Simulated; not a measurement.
# SrMn2As2 (P-3m1): from the first guess to the electronic structure

Aim: bring SrMn2As2 (P-3m1) to zero pressure, then compute its bands, density of states and charges.

Program: an electronic-structure code. Level of theory: DFT PBE, scalar-relativistic, plane waves, PAW. These are calculated values, not measurements.

Spin polarisation is switched off on purpose; where the compound carries moments, volume, stiffness and gap are then not the real material's.

**The experiment to reproduce.**

“Antiferromagnetism in trigonal SrMn2As2 and CaMn2As2 single crystals”, 2016, arxiv:1605.02052 reports, for a powder of SrMn2As2 at 300 K: lattice constant a 4.2962 ± 0.0001 Å; lattice constant c 7.2997 ± 0.0002 Å.

The results are compared with them further down.

## Step 1: The system as given

Symmetry: P-3m1, No. 164, trigonal system. Conventional cell: a = 4.296 Å, b = 4.296 Å, c = 7.300 Å, α = 90.00°, β = 90.00°, γ = 120.00°. Sr (site symmetry -3m) has 6 As at 3.15 Å as nearest neighbours. Around Mn (site symmetry 3m) lie 4 As at 2.60 to 2.61 Å. As (site symmetry 3m) is surrounded by 4 Mn at 2.60 to 2.61 Å and 3 Sr at 3.15 Å.

As a file:

```
CELL_PARAMETERS angstrom
4.29620 0.00000 0.00000
-2.14810 3.72062 0.00000
0.00000 0.00000 7.29970
ATOMIC_POSITIONS crystal
Sr 0.00000 0.00000 0.00000
Mn 0.33333 0.66667 0.62310
Mn 0.66667 0.33333 0.37690
As 0.33333 0.66667 0.26670
As 0.66667 0.33333 0.73330
```

## Step 2: Relaxing cell and atoms

input.yaml reads:

```yaml
crystal:
  lattice:
    - [4.2962, 0.0, 0.0]
    - [-2.1481, 3.72061834, 0.0]
    - [0.0, 0.0, 7.2997]
  atoms:
    - { symbol: Sr, position: [0.0, 0.0, 0.0] }
    - { symbol: Mn, position: [0.33333333, 0.66666667, 0.6231] }
    - { symbol: Mn, position: [0.66666667, 0.33333333, 0.3769] }
    - { symbol: As, position: [0.33333333, 0.66666667, 0.2667] }
    - { symbol: As, position: [0.66666667, 0.33333333, 0.7333] }
basis:
  ecutwfc: 420
  ecutrho_ratio: 4
kpoints:
  mp_grid: { grid: [10, 10, 6] }
hamiltonian:
  xc: pbe
scf:
  occupations: { method: gaussian, width: 0.05 }
output:
  forces: true
  stress: true
  eigenvalues: true
relax:
  f_tol: 0.01
  max_steps: 60
  cell: { stress_tol: 0.04 }
```

Launch:

```sh
> dft run input.yaml --threads 1 --pin off --max-ram 2560MiB --backend cpu --events-out ev --progress --plain --runs-dir out
```

Standard output:

```text
Warning: RAYON_NUM_THREADS=1 ignored (pool sized by the plan → 1); use --threads N
Engine: dft, x86_64-unknown-linux-gnu
Pseudopotentials: kind: paw
Pseudopotential: Sr, paw, valence charge 10, recommended cutoff 420 eV (normal), Sr.paw
Pseudopotential: Mn, paw, valence charge 15, recommended cutoff 420 eV (normal), Mn.paw
Pseudopotential: As, paw, valence charge 15, recommended cutoff 420 eV (normal), As.paw
Functional definition: PBE
  parameter kappa = 0.804
  parameter beta = 0.06672455060314922
  exchange = pbe_x(kappa = kappa, mu = beta*pi^2/3)
  correlation = pbe_c(beta = beta)
Crystal: 5 atoms, lattice volume = 116.682 Å³
Basis set: ecut = 420 eV, 2287 PW (Γ), exchange–correlation on 60×60×100 points (8 copies of the dense FFT grid, shifted against one another)
Bands: 42, of which v1, the nominal top of the filled ones, is band 35 counted from 1 (34 counted from 0)
Symmetry: 12 space group operations
Space group: P-3m1 (ITA 164), of the structure as read, at distance tolerance 4.9e-5 Å
k-points: 72 of 600
Non-local potential: Sr, projectors of the file, l = 0: 3, l = 1: 2, l = 2: 2
Non-local potential: Mn, projectors of the file, l = 0: 3, l = 1: 2, l = 2: 3, l = 3: 1
Non-local potential: As, projectors of the file, l = 0: 2, l = 1: 2, l = 2: 3, l = 3: 1
PAW form: soft (Blöchl's): semilocal exchange-correlation on the pseudo side does not see the compensation charge
PAW one-centre angular grid: Sr, 110 points (default); XC on 64 Gauss nodes
PAW one-centre angular grid: Mn, 590 points (default); XC on 64 Gauss nodes
PAW one-centre angular grid: As, 590 points (default); XC on 64 Gauss nodes
Initial density: superposition of atomic densities (neutral atoms: chi_scale 0, normalization atom), corrected by the library's trained network
Initial wavefunctions: pseudopotential atomic-orbital guess
Functional: x = pbe(κ = 0.804, μ = 0.2195149727645171), c = pbe(β = 0.06672455060314922)
SCF iter   1: F=—  HF=-21053.938189 eV  |F-HF|=—  |Δ(HF+E_count)|=         —  Δρ=4.95e-3  dr2=5.32e-2  ethr=1.77e-3  ⟨swp⟩=8.2  Hψ=12966  notcnv=0
preconditioner: auto → LDOS  [metal: Δε(μ)=0.002 eV  Ē_g=7.195 eV  σ=0.050 eV  W_gap=0.02  n_scr=34 (ndim 8)  ℏωp=19.4 eV  f_vac=0.014  D(μ)=14.62/eV (n_scr^D=208)  β→1.0]
SCF iter   2: F=—  HF=-21053.942869 eV  |F-HF|=—  |Δ(HF+E_count)|=   4.68e-3  Δρ=3.10e-3  dr2=2.27e-2  ethr=7.60e-5  ⟨swp⟩=2.4  Hψ=4806  notcnv=0  defer=112
SCF iter   3: F=—  HF=-21053.940385 eV  |F-HF|=—  |Δ(HF+E_count)|=   2.48e-3  Δρ=1.59e-3  dr2=2.50e-3  ethr=3.25e-5  ⟨swp⟩=2.0  Hψ=4085  notcnv=0  defer=112
SCF iter   4: F=—  HF=-21053.940141 eV  |F-HF|=—  |Δ(HF+E_count)|=   2.44e-4  Δρ=6.39e-4  dr2=3.24e-4  ethr=3.58e-6  ⟨swp⟩=2.0  Hψ=3251  notcnv=0  defer=112
SCF iter   5: F=—  HF=-21053.940125 eV  |F-HF|=—  |Δ(HF+E_count)|=   1.55e-5  Δρ=3.49e-4  dr2=9.66e-5  ethr=4.62e-7  ⟨swp⟩=2.1  Hψ=4124  notcnv=0  defer=112
SCF iter   6: F=—  HF=-21053.940097 eV  |F-HF|=—  |Δ(HF+E_count)|=   2.79e-5  Δρ=5.48e-5  dr2=3.84e-6  ethr=1.38e-7  ⟨swp⟩=2.0  Hψ=3535  notcnv=0  defer=112
SCF iter   7: F=—  HF=-21053.940098 eV  |F-HF|=—  |Δ(HF+E_count)|=   7.24e-7  Δρ=1.66e-5  dr2=2.23e-7  ethr=5.48e-9  ⟨swp⟩=2.0  Hψ=5099  notcnv=0  defer=112
SCF iter   8: F=-21053.940098 eV  HF=-21053.940098 eV  |F-HF|=3.57e-8  |Δ(HF+E_count)|=   1.48e-7  Δρ=5.54e-6  dr2=4.90e-8  ethr=1.43e-10  ⟨swp⟩=9.3  Hψ=12941  notcnv=0
SCF 1 converged in 8 iterations: F = -21053.940098 eV  dr2 = 4.90e-8
relax step   1: F+E_penalty+E_count = -21053.94009825 eV  Δ(F+E_penalty+E_count) = +0.000e0 eV  max|allowed force component| = 2.185e0 eV/Å  Δτ_max = 0.0000 Å  P = -13.046 GPa  Ω = 116.682 Å³  (8 SCF iters, dr2 threshold 1.00e-7 eV, accepted)
Crystal: 5 atoms, lattice volume = 103.333 Å³
Basis set: ecut = 420 eV, 2027 PW (Γ), exchange–correlation on 60×60×100 points (8 copies of the dense FFT grid, shifted against one another)
Initial density: handed on by an earlier stage of this run
Initial wavefunctions: those handed on with the density
iter 1 solved again at ethr=5.12e-4 eV; its pass at ethr=3.10e-3 eV (dr2=3.59e-1 eV) is discarded
SCF iter   1: F=—  HF=-21055.457908 eV  |F-HF|=—  |Δ(HF+E_count)|=         —  Δρ=1.73e-2  dr2=3.58e-1  ethr=5.12e-4  ⟨swp⟩=1.0  Hψ=17629  notcnv=0
preconditioner: auto → Kerker (q_TF=auto, 2.557 Å⁻¹)  [metal: Δε(μ)=0.006 eV  Ē_g=7.727 eV  σ=0.050 eV  W_gap=0.06  n_scr=34 (ndim 8)  ℏωp=20.7 eV  f_vac=0.000  D(μ)=9.58/eV (n_scr^D=134)]
SCF iter   2: F=—  HF=-21055.413266 eV  |F-HF|=—  |Δ(HF+E_count)|=   4.46e-2  Δρ=9.26e-3  dr2=1.45e-1  ethr=5.12e-4  ⟨swp⟩=2.0  Hψ=3489  notcnv=0
SCF iter   3: F=—  HF=-21055.389115 eV  |F-HF|=—  |Δ(HF+E_count)|=   2.42e-2  Δρ=1.97e-3  dr2=6.82e-3  ethr=2.08e-4  ⟨swp⟩=2.2  Hψ=4320  notcnv=0
SCF iter   4: F=—  HF=-21055.388602 eV  |F-HF|=—  |Δ(HF+E_count)|=   5.13e-4  Δρ=8.40e-4  dr2=7.64e-4  ethr=9.75e-6  ⟨swp⟩=2.5  Hψ=5040  notcnv=0
SCF iter   5: F=—  HF=-21055.388711 eV  |F-HF|=—  |Δ(HF+E_count)|=   1.09e-4  Δρ=2.55e-4  dr2=1.08e-4  ethr=1.09e-6  ⟨swp⟩=2.0  Hψ=4782  notcnv=0
SCF iter   6: F=—  HF=-21055.388705 eV  |F-HF|=—  |Δ(HF+E_count)|=   6.56e-6  Δρ=1.20e-4  dr2=2.79e-5  ethr=1.54e-7  ⟨swp⟩=2.0  Hψ=4712  notcnv=0
SCF iter   7: F=—  HF=-21055.388696 eV  |F-HF|=—  |Δ(HF+E_count)|=   8.76e-6  Δρ=4.73e-5  dr2=5.68e-6  ethr=3.99e-8  ⟨swp⟩=2.0  Hψ=4908  notcnv=0
SCF iter   8: F=—  HF=-21055.388696 eV  |F-HF|=—  |Δ(HF+E_count)|=   2.59e-7  Δρ=1.59e-5  dr2=7.62e-7  ethr=8.12e-9  ⟨swp⟩=2.0  Hψ=3761  notcnv=0
SCF iter   9: F=-21055.388696 eV  HF=-21055.388696 eV  |F-HF|=1.44e-7  |Δ(HF+E_count)|=   6.42e-8  Δρ=7.38e-6  dr2=1.96e-7  ethr=7.14e-10  ⟨swp⟩=6.0  Hψ=12121  notcnv=0
SCF 2 converged in 9 iterations: F = -21055.388696 eV  dr2 = 1.96e-7
relax step   2: F+E_penalty+E_count = -21055.38869589 eV  Δ(F+E_penalty+E_count) = -1.449e0 eV  max|allowed force component| = 3.765e-1 eV/Å  Δτ_max = 0.1533 Å  P = -4.931 GPa  Ω = 103.333 Å³  energy of the carried Pulay correction = +1.345e-3 eV  (9 SCF iters, dr2 threshold 5.00e-7 eV, accepted)
Crystal: 5 atoms, lattice volume = 94.923 Å³
Basis set: ecut = 420 eV, 1885 PW (Γ), exchange–correlation on 60×60×100 points (8 copies of the dense FFT grid, shifted against one another)
iter 1 solved again at ethr=3.49e-4 eV; its pass at ethr=3.10e-3 eV (dr2=2.44e-1 eV) is discarded
SCF iter   1: F=—  HF=-21055.547110 eV  |F-HF|=—  |Δ(HF+E_count)|=         —  Δρ=1.13e-2  dr2=2.45e-1  ethr=3.49e-4  ⟨swp⟩=1.6  Hψ=18195  notcnv=0
preconditioner: auto → Kerker (q_TF=auto, 2.593 Å⁻¹)  [metal: Δε(μ)=0.003 eV  Ē_g=8.022 eV  σ=0.050 eV  W_gap=0.03  n_scr=36 (ndim 8)  ℏωp=21.6 eV  f_vac=0.000  D(μ)=8.06/eV (n_scr^D=98)]
SCF iter   2: F=—  HF=-21055.529246 eV  |F-HF|=—  |Δ(HF+E_count)|=   1.79e-2  Δρ=6.42e-3  dr2=9.58e-2  ethr=3.49e-4  ⟨swp⟩=2.0  Hψ=3496  notcnv=0
SCF iter   3: F=—  HF=-21055.515802 eV  |F-HF|=—  |Δ(HF+E_count)|=   1.34e-2  Δρ=1.59e-3  dr2=2.84e-3  ethr=1.37e-4  ⟨swp⟩=2.1  Hψ=5955  notcnv=0
SCF iter   4: F=—  HF=-21055.515529 eV  |F-HF|=—  |Δ(HF+E_count)|=   2.73e-4  Δρ=5.92e-4  dr2=2.40e-4  ethr=4.06e-6  ⟨swp⟩=2.0  Hψ=3493  notcnv=0
SCF iter   5: F=—  HF=-21055.515603 eV  |F-HF|=—  |Δ(HF+E_count)|=   7.39e-5  Δρ=1.99e-4  dr2=4.80e-5  ethr=3.43e-7  ⟨swp⟩=2.1  Hψ=5380  notcnv=0
SCF iter   6: F=—  HF=-21055.515604 eV  |F-HF|=—  |Δ(HF+E_count)|=   1.20e-6  Δρ=8.20e-5  dr2=9.66e-6  ethr=6.85e-8  ⟨swp⟩=2.0  Hψ=4861  notcnv=0
SCF iter   7: F=—  HF=-21055.515604 eV  |F-HF|=—  |Δ(HF+E_count)|=   6.61e-8  Δρ=4.61e-5  dr2=3.28e-6  ethr=1.38e-8  ⟨swp⟩=2.0  Hψ=4620  notcnv=0
SCF iter   8: F=—  HF=-21055.515604 eV  |F-HF|=—  |Δ(HF+E_count)|=   2.20e-7  Δρ=1.97e-5  dr2=8.41e-7  ethr=4.68e-9  ⟨swp⟩=2.0  Hψ=4953  notcnv=0
SCF iter   9: F=-21055.515604 eV  HF=-21055.515604 eV  |F-HF|=1.09e-7  |Δ(HF+E_count)|=   4.69e-8  Δρ=6.20e-6  dr2=1.53e-7  ethr=7.14e-10  ⟨swp⟩=6.9  Hψ=13734  notcnv=0
SCF 3 converged in 9 iterations: F = -21055.515604 eV  dr2 = 1.53e-7
relax step   3: F+E_penalty+E_count = -21055.51560424 eV  Δ(F+E_penalty+E_count) = -1.269e-1 eV  max|allowed force component| = 8.407e-1 eV/Å  Δτ_max = 0.0806 Å  P = +4.009 GPa  Ω = 94.923 Å³  energy of the carried Pulay correction = +2.281e-3 eV  (9 SCF iters, dr2 threshold 5.00e-7 eV, accepted)
[... 13 lines left out ...]
relax step   4: F+E_penalty+E_count = -21055.57136582 eV  Δ(F+E_penalty+E_count) = -5.576e-2 eV  max|allowed force component| = 3.072e-1 eV/Å  Δτ_max = 0.0477 Å  P = -0.106 GPa  Ω = 97.240 Å³  energy of the carried Pulay correction = +2.016e-3 eV  (8 SCF iters, dr2 threshold 5.00e-7 eV, accepted)
[... 11 lines left out ...]
relax step   5: F+E_penalty+E_count = -21055.58057525 eV  Δ(F+E_penalty+E_count) = -9.209e-3 eV  max|allowed force component| = 1.476e-1 eV/Å  Δτ_max = 0.0210 Å  P = -0.276 GPa  Ω = 97.863 Å³  energy of the carried Pulay correction = +1.945e-3 eV  (7 SCF iters, dr2 threshold 5.00e-7 eV, accepted)
[... 11 lines left out ...]
relax step   6: F+E_penalty+E_count = -21055.59002743 eV  Δ(F+E_penalty+E_count) = -9.452e-3 eV  max|allowed force component| = 1.625e-1 eV/Å  Δτ_max = 0.0405 Å  P = +0.127 GPa  Ω = 97.573 Å³  energy of the carried Pulay correction = +1.978e-3 eV  (7 SCF iters, dr2 threshold 5.00e-7 eV, accepted)
[... 12 lines left out ...]
relax step   7: F+E_penalty+E_count = -21055.59576648 eV  Δ(F+E_penalty+E_count) = -5.739e-3 eV  max|allowed force component| = 1.051e-1 eV/Å  Δτ_max = 0.0458 Å  P = +0.225 GPa  Ω = 97.253 Å³  energy of the carried Pulay correction = +2.014e-3 eV  (7 SCF iters, dr2 threshold 5.00e-7 eV, accepted)
[... 10 lines left out ...]
relax step   8: F+E_penalty+E_count = -21055.59659224 eV  Δ(F+E_penalty+E_count) = -8.258e-4 eV  max|allowed force component| = 2.572e-2 eV/Å  Δτ_max = 0.0037 Å  P = +0.016 GPa  Ω = 97.250 Å³  energy of the carried Pulay correction = +2.014e-3 eV  (6 SCF iters, dr2 threshold 5.00e-7 eV, accepted)
[... 10 lines left out ...]
relax step   9: F+E_penalty+E_count = -21055.59667857 eV  Δ(F+E_penalty+E_count) = -8.633e-5 eV  max|allowed force component| = 6.188e-4 eV/Å  Δτ_max = 0.0014 Å  P = +0.002 GPa  Ω = 97.291 Å³  energy of the carried Pulay correction = +2.010e-3 eV  (6 SCF iters, dr2 threshold 5.24e-8 eV, accepted)
Basis set: ecut = 420 eV, 1897 PW (Γ), exchange–correlation on 54×54×100 points (8 copies of the dense FFT grid, shifted against one another)
Initial wavefunctions: pseudopotential atomic-orbital guess (no wavefunctions were taken with the density)
iter 1 solved again at ethr=1.51e-5 eV; its pass at ethr=3.10e-3 eV (dr2=1.05e-2 eV) is discarded
SCF iter   1: F=—  HF=-21055.594596 eV  |F-HF|=—  |Δ(HF+E_count)|=         —  Δρ=1.59e-4  dr2=5.25e-6  ethr=1.51e-5  ⟨swp⟩=2.4  Hψ=18416  notcnv=0
eigensolver tolerance schedule: the retry pair's looser diagonalisation over-reported the residual by 2006.95 of it (diagonalisation noise at an unbounded share of the residual, at the tolerance the schedule requests for it); recorded, not acted on — ethr = c·dr2/N_el stays at c = 1.0e-1
preconditioner: auto → Kerker (q_TF=auto, 2.583 Å⁻¹)  [metal: Δε(μ)=0.007 eV  Ē_g=7.883 eV  σ=0.050 eV  W_gap=0.08  n_scr=36 (ndim 8)  ℏωp=21.3 eV  f_vac=0.000  D(μ)=3.79/eV (n_scr^D=36)]
SCF iter   2: F=—  HF=-21055.594614 eV  |F-HF|=—  |Δ(HF+E_count)|=   1.85e-5  Δρ=1.09e-4  dr2=5.97e-6  ethr=7.50e-9  ⟨swp⟩=3.1  Hψ=7264  notcnv=0
SCF iter   3: F=—  HF=-21055.594615 eV  |F-HF|=—  |Δ(HF+E_count)|=   9.50e-7  Δρ=2.08e-5  dr2=1.30e-7  ethr=7.50e-9  ⟨swp⟩=2.5  Hψ=4633  notcnv=0
SCF iter   4: F=—  HF=-21055.594615 eV  |F-HF|=—  |Δ(HF+E_count)|=   1.04e-7  Δρ=9.77e-6  dr2=1.07e-7  ethr=1.85e-10  ⟨swp⟩=2.0  Hψ=5552  notcnv=0
SCF iter   5: F=—  HF=-21055.594615 eV  |F-HF|=—  |Δ(HF+E_count)|=   9.03e-9  Δρ=5.03e-6  dr2=3.49e-8  ethr=1.52e-10  ⟨swp⟩=2.1  Hψ=3744  notcnv=0
SCF iter   6: F=—  HF=-21055.594615 eV  |F-HF|=—  |Δ(HF+E_count)|=  3.13e-10  Δρ=1.09e-6  dr2=1.98e-9  ethr=4.98e-11  ⟨swp⟩=1.1  Hψ=3041  notcnv=0
SCF iter   7: F=—  HF=-21055.594615 eV  |F-HF|=—  |Δ(HF+E_count)|=  1.02e-10  Δρ=3.48e-7  dr2=2.09e-10  ethr=2.83e-12  ⟨swp⟩=1.9  Hψ=3380  notcnv=0
SCF iter   8: F=—  HF=-21055.594615 eV  |F-HF|=—  |Δ(HF+E_count)|=  2.18e-11  Δρ=1.43e-7  dr2=6.34e-11  ethr=1.00e-12  ⟨swp⟩=1.0  Hψ=3024  notcnv=0
SCF iter   9: F=-21055.594615 eV  HF=-21055.594615 eV  |F-HF|=7.28e-12  |Δ(HF+E_count)|=    0.00e0  Δρ=5.04e-8  dr2=3.72e-12  ethr=1.00e-12  ⟨swp⟩=4.9  Hψ=11204  notcnv=0
SCF 10 converged in 9 iterations: F = -21055.594615 eV  dr2 = 3.72e-12
relax step  10: F+E_penalty+E_count = -21055.59461506 eV  Δ(F+E_penalty+E_count) = +2.064e-3 eV  max|allowed force component| = 7.732e-4 eV/Å  Δτ_max = 0.0000 Å  P = +0.002 GPa  Ω = 97.291 Å³  stress off target by 3.00e-3 GPa  SCF on the basis re-selected at this cell (its energy is not comparable with the rows above)  (9 SCF iters)
basis re-selected at this cell: Δ(F+E_penalty+E_count) = +2.064e-3 eV, ΔP = +0.000 GPa vs the last step (what re-selecting the basis moved, of the pressure what is left beyond the Pulay correction that the steps carried, after the strain that the cell walked since its last selection, with what the two solves' SCF thresholds leave and, on support functions, any second-order correction that the steps lacked; it is no measure of the basis error at this ecutwfc). The dense FFT grid was sized anew with the basis: this SCF ran on 27×27×50 points, the steps before it on 30×30×50, so part of this shift can come from that change (see relax.cell in the input reference). This SCF's stress stands 3.00e-3 GPa from its target on what of the cell is left free (relax.cell.stress_tol is 4.00e-2 GPa) and its largest allowed force component is 7.73e-4 eV/Å (relax.f_tol is 1.00e-2 eV/Å): within both
SCF converged after 9 iterations
Free energy (F): -21055.594615 eV
Harris-Foulkes:  -21055.594615 eV  (|F-HF|=7.28e-12)
Internal energy: -21055.589883 eV  (E = F + TS)
E sigma→0 (E₀):  -21055.592249 eV
Entropy (-TS):   -0.004732 eV (-0.946 meV/atom)
Fermi energy:    12.090908 eV
--- Per-component energies (eV) ---
  E_band       = -1020.717562
  E_kinetic    = 1072.484725
  E_local      = -10283.270876  (includes V_loc(G=0)·N_el)
  E_nonlocal   = -657.021194
  E_hartree    = 4819.989521
  E_xc         = -562.505436
  E_vxc        = -616.382866  (∫ρ·V_xc dr)
  E_paw        = -8965.969944  (= ΣΔE_a)
  E_vpaw       = -176.506263  (= ΣTr[D̂ρ^β])
  E_aug_tail   = -0.000002  (compensation charges beyond the density's cutoff)
  E_ewald      = -6479.296676
  E_smearing   = -0.004732  (= −TS)
  E_closure    = 0.000000  (closes the sum)
  Σ components = -21055.594615   (vs F -21055.594615, Δ=0.00e0)
--- Forces (eV/Å), atoms counted from 1 ---
  atom   1  Sr    -0.00000000     0.00000000     0.00000000
  atom   2  Mn    -0.00000000    -0.00000000     0.00077323
  atom   3  Mn     0.00000000     0.00000000    -0.00077323
  atom   4  As    -0.00000000    -0.00000000     0.00039125
  atom   5  As     0.00000000     0.00000000    -0.00039125
  max |Σ_I F_I| component: 3.82e-17 eV/Å
--- Stress (GPa, compression-positive) ---
        0.002996      -0.000000       0.000000
       -0.000000       0.002996       0.000000
        0.000000       0.000000       0.000159
  P = ⅓ Tr σ = 0.0021 GPa (0.021 kbar)
--- Band table (eV; the first three rows and the last of 72) ---
  k-point 0: bands = ["-66.9383", "-66.8903", "-35.8067", "-35.8067", "-35.6774", "-35.6774", "-35.6443", "-35.5785", "-23.3043", "-23.2349", "-23.2322", "-23.2322", "-23.2311", "-23.2311", "-23.2274", "-23.2172", "-23.2172", "-23.2168", "-23.2168", "-5.5062", "-5.2240", "-5.2240", "-0.1103", "1.0768", "6.9772", "8.5702", "8.9498", "8.9498", "9.3823", "9.3823", "11.0961", "11.0961", "11.8117", "12.2493", "12.2493", "13.1773", "13.6274", "13.6274", "14.1759", "14.8191", "14.8191", "15.5899"]
  k-point 1: bands = ["-66.9383", "-66.8903", "-35.8067", "-35.8067", "-35.6774", "-35.6774", "-35.6443", "-35.5785", "-23.3043", "-23.2344", "-23.2322", "-23.2322", "-23.2311", "-23.2311", "-23.2279", "-23.2172", "-23.2172", "-23.2168", "-23.2168", "-5.5078", "-5.2240", "-5.2240", "-0.0497", "0.9941", "7.0846", "8.5041", "8.9288", "8.9288", "9.4046", "9.4046", "11.1248", "11.1248", "11.8214", "12.2348", "12.2348", "12.7445", "13.6163", "13.6163", "14.6833", "14.6833", "14.7671", "15.6882"]
  k-point 2: bands = ["-66.9383", "-66.8903", "-35.8067", "-35.8067", "-35.6774", "-35.6774", "-35.6443", "-35.5785", "-23.3042", "-23.2331", "-23.2322", "-23.2322", "-23.2312", "-23.2312", "-23.2293", "-23.2172", "-23.2172", "-23.2168", "-23.2168", "-5.5112", "-5.2240", "-5.2240", "0.1102", "0.7914", "7.3453", "8.3232", "8.8919", "8.8919", "9.4440", "9.4440", "11.1858", "11.1858", "11.8552", "12.2048", "12.2048", "12.2536", "13.5865", "13.5865", "14.4695", "14.4695", "15.5803", "15.9847"]
  k-point 71: bands = ["-66.9172", "-66.9111", "-35.8290", "-35.7836", "-35.7675", "-35.6596", "-35.5819", "-35.5780", "-23.3007", "-23.2337", "-23.2335", "-23.2315", "-23.2309", "-23.2309", "-23.2181", "-23.2167", "-23.2165", "-23.2164", "-23.1882", "-5.5981", "-5.5039", "-5.3302", "1.2409", "1.3917", "7.6514", "7.7034", "8.2642", "8.6063", "9.1487", "9.1887", "10.5272", "10.6040", "10.9490", "11.0695", "12.0139", "12.1604", "12.3387", "12.7289", "12.8767", "13.7458", "15.0866", "15.2698"]
--- Relaxed structure (9 steps of the walk, 9 accepted, 1 SCFs on fresh bases) ---
  F+E_penalty+E_count = -21055.59461506 eV   max|allowed force component| = 7.732e-4 eV/Å   (the final SCF, on the basis selected at the relaxed cell)
  cell:  # Å, volume = 97.2908 Å³
    - [3.885007746636938, 2.1165739547343798e-33, -4.1889600281250735e-17]
    - [-1.942503873318469, 3.3645154024869264, 2.094480014062537e-17]
    - [-7.117487900058394e-17, -5.837967533135634e-33, 7.44316226529219]
  atoms:
    - { symbol: Sr, position: [1.9156658966783618e-34, 3.7205163794815093e-35, -2.3764311902911174e-19] }
    - { symbol: Mn, position: [0.3333333333333333, 0.6666666666666666, 0.586316543542927] }
    - { symbol: Mn, position: [0.6666666666666666, 0.3333333333333333, 0.41368345645707294] }
    - { symbol: As, position: [0.3333333333333333, 0.6666666666666666, 0.2819351885796347] }
    - { symbol: As, position: [0.6666666666666666, 0.3333333333333333, 0.7180648114203652] }
```

Wall time 8.5 min (1 thread of AMD EPYC (Zen 3), shared host); peak memory 0.59 GiB.

The steps of the relaxation:

| step | energy from step 1 (meV/atom) | largest force component (eV/Å) | pressure (GPa) | volume (Å³/atom) |
| --- | --- | --- | --- | --- |
| 1 | 0.0 | 2.185 | -13.05 | 23.336 |
| 2 | -289.7 | 0.376 | -4.93 | 20.667 |
| 3 | -315.1 | 0.841 | 4.01 | 18.985 |
| 4 | -326.3 | 0.307 | -0.11 | 19.448 |
| 5 | -328.1 | 0.148 | -0.28 | 19.573 |
| 6 | -330.0 | 0.163 | 0.13 | 19.515 |
| 7 | -331.1 | 0.105 | 0.22 | 19.451 |
| 8 | -331.3 | 0.026 | 0.02 | 19.450 |
| 9 | -331.3 | 0.001 | 0.00 | 19.458 |
| 10 | -330.9 | 0.001 | 0.00 | 19.458 |

Step 1 is the start. Step 10 repeats the geometry before it on a plane-wave basis chosen anew for the final cell, which shifts the energy by +0.4 meV/atom.

Read off: volume 19.458 Å³/atom, pressure 0.00 GPa, no gap.

(Part 1 of 2 ends here.)
